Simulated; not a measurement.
A first try at a convergence test of the k-point mesh of LaPd₃, space group Pm-3m, using the program's Python interface.

Contents of `lapd3.cif`:
```cif
data_LaPd3
_cell_length_a 4.228000
_cell_length_b 4.228000
_cell_length_c 4.228000
_cell_angle_alpha 90.00000
_cell_angle_beta 90.00000
_cell_angle_gamma 90.00000
_symmetry_space_group_name_H-M 'P 1'
_symmetry_Int_Tables_number 1
loop_
_symmetry_equiv_pos_as_xyz
'x, y, z'
loop_
_atom_site_label
_atom_site_type_symbol
_atom_site_fract_x
_atom_site_fract_y
_atom_site_fract_z
La1 La    0.000000    0.000000    0.000000
Pd2 Pd    0.000000    0.500000    0.500000
Pd3 Pd    0.500000    0.000000    0.500000
Pd4 Pd    0.000000    0.000000    0.000000
```

The cells in order, each with its output:

```python
from dataclasses import dataclass

import dft as az
from ase.io import read
import matplotlib.pyplot as plt
```

```python
@dataclass(frozen=True)
class Options:
    functional: str = "lda"
    ecut: int = 510
    occupations: str = "Fermi-Dirac"
    sigma: float = 0.15
    max_scf: int = 90
```

```python
opts = Options()
```

```python
atoms = read("lapd3.cif")
crystal = az.Crystal.from_ase(atoms)
```

    UserWarning: scaled_positions 0 and 3 are equivalent

```python
len(crystal.resolved().sites)
```

    3

```python
calc = (
    crystal.calculation()
    .functional(opts.functional)
    .pseudopotentials("paw")
    .basis(opts.ecut)
    .occupations(opts.occupations, width=opts.sigma)
    .scf(max_iterations=opts.max_scf)
)
```

```python
rows = []
for value in [(2, 2, 2), (3, 3, 3), (4, 4, 4), (5, 5, 5), (7, 7, 7)]:
    rep = calc.kpoints(mesh=value).run(threads=1).report
    rows.append((value, rep["free_energy_ev"] / len(rep["lattice"]["sites"]), rep["n_iterations"], rep["n_kpoints"]))

print("        mesh   F/atom (eV)    iterations      k-points")
for row in rows:
    print(f"{str(row[0]):>12s}  {row[1]:12.5f}  {row[2]:12d}  {row[3]:12d}")
```

            mesh   F/atom (eV)    iterations      k-points
       (2, 2, 2)   -6588.83831             7             6
       (3, 3, 3)   -6588.84943             6             6
       (4, 4, 4)   -6588.85368             6            18
       (5, 5, 5)   -6588.85002             8            18
       (7, 7, 7)   -6588.85040             7            40

```python
# the last row is the reference
for row in rows[:-1]:
    shift = 1000 * (row[1] - rows[-1][1])
    print(f"{row[0]}: {shift:+.2f} meV/atom" + ("  (within 1 meV)" if abs(shift) < 1 else ""))
plt.figure(figsize=(4.5, 3))
plt.plot([str(row[0]) for row in rows], [1000 * (row[1] - rows[-1][1]) for row in rows], "o-")
plt.xlabel("mesh")
plt.ylabel("F - F(last) (meV/atom)")
plt.tight_layout()
plt.savefig("kconv.png", dpi=100)
```

    (2, 2, 2): +12.10 meV/atom
    (3, 3, 3): +0.97 meV/atom  (within 1 meV)
    (4, 4, 4): -3.28 meV/atom
    (5, 5, 5): +0.38 meV/atom  (within 1 meV)

No error stopped it. What is wrong with the input all the same?

The fault: two atoms stand on one site, or all but. Mended:

```diff
--- lapd3.cif
+++ lapd3.cif
@@ -22 +22 @@
-Pd4 Pd    0.000000    0.000000    0.000000
+Pd4 Pd    0.500000    0.500000    0.000000
```

Run as a notebook:

(earlier cells as before)

```python
atoms = read("lapd3.cif")
crystal = az.Crystal.from_ase(atoms)
```

```python
len(crystal.resolved().sites)
```

    4

```python
calc = (
    crystal.calculation()
    .functional(opts.functional)
    .pseudopotentials("paw")
    .basis(opts.ecut)
    .occupations(opts.occupations, width=opts.sigma)
    .scf(max_iterations=opts.max_scf)
)
```

```python
rows = []
for value in [(2, 2, 2), (3, 3, 3), (4, 4, 4), (5, 5, 5), (7, 7, 7)]:
    rep = calc.kpoints(mesh=value).run(threads=1).report
    rows.append((value, rep["free_energy_ev"] / len(rep["lattice"]["sites"]), rep["n_iterations"], rep["n_kpoints"]))

print("        mesh   F/atom (eV)    iterations      k-points")
for row in rows:
    print(f"{str(row[0]):>12s}  {row[1]:12.5f}  {row[2]:12d}  {row[3]:12d}")
```

            mesh   F/atom (eV)    iterations      k-points
       (2, 2, 2)   -6653.25844             7             4
       (3, 3, 3)   -6653.21871             7             4
       (4, 4, 4)   -6653.22597             6            10
       (5, 5, 5)   -6653.23673             6            10
       (7, 7, 7)   -6653.23140             7            20

```python
# the last row is the reference
for row in rows[:-1]:
    shift = 1000 * (row[1] - rows[-1][1])
    print(f"{row[0]}: {shift:+.2f} meV/atom" + ("  (within 1 meV)" if abs(shift) < 1 else ""))
plt.figure(figsize=(4.5, 3))
plt.plot([str(row[0]) for row in rows], [1000 * (row[1] - rows[-1][1]) for row in rows], "o-")
plt.xlabel("mesh")
plt.ylabel("F - F(last) (meV/atom)")
plt.tight_layout()
plt.savefig("kconv.png", dpi=100)
```

    (2, 2, 2): -27.04 meV/atom
    (3, 3, 3): +12.69 meV/atom
    (4, 4, 4): +5.43 meV/atom
    (5, 5, 5): -5.33 meV/atom

Notes:
- Spin is left out of this run.
- A Fermi-Dirac width this large means warm electrons, whose thermal share enters the free energy.
- The starting cell is as deposited in a crystallographic database; the results hold for this polymorph, which needn't be the stable one.
- Shifts are counted from the finest mesh, which is itself no proven limit.
- Hardware and time: 6.6 s on 1 thread of Intel(R) Xeon(R) Platinum 8488C (Sapphire Rapids), on a shared host, peak memory 0.54 GiB.

(Lines on the test bed's own set-up are left out of the output.)
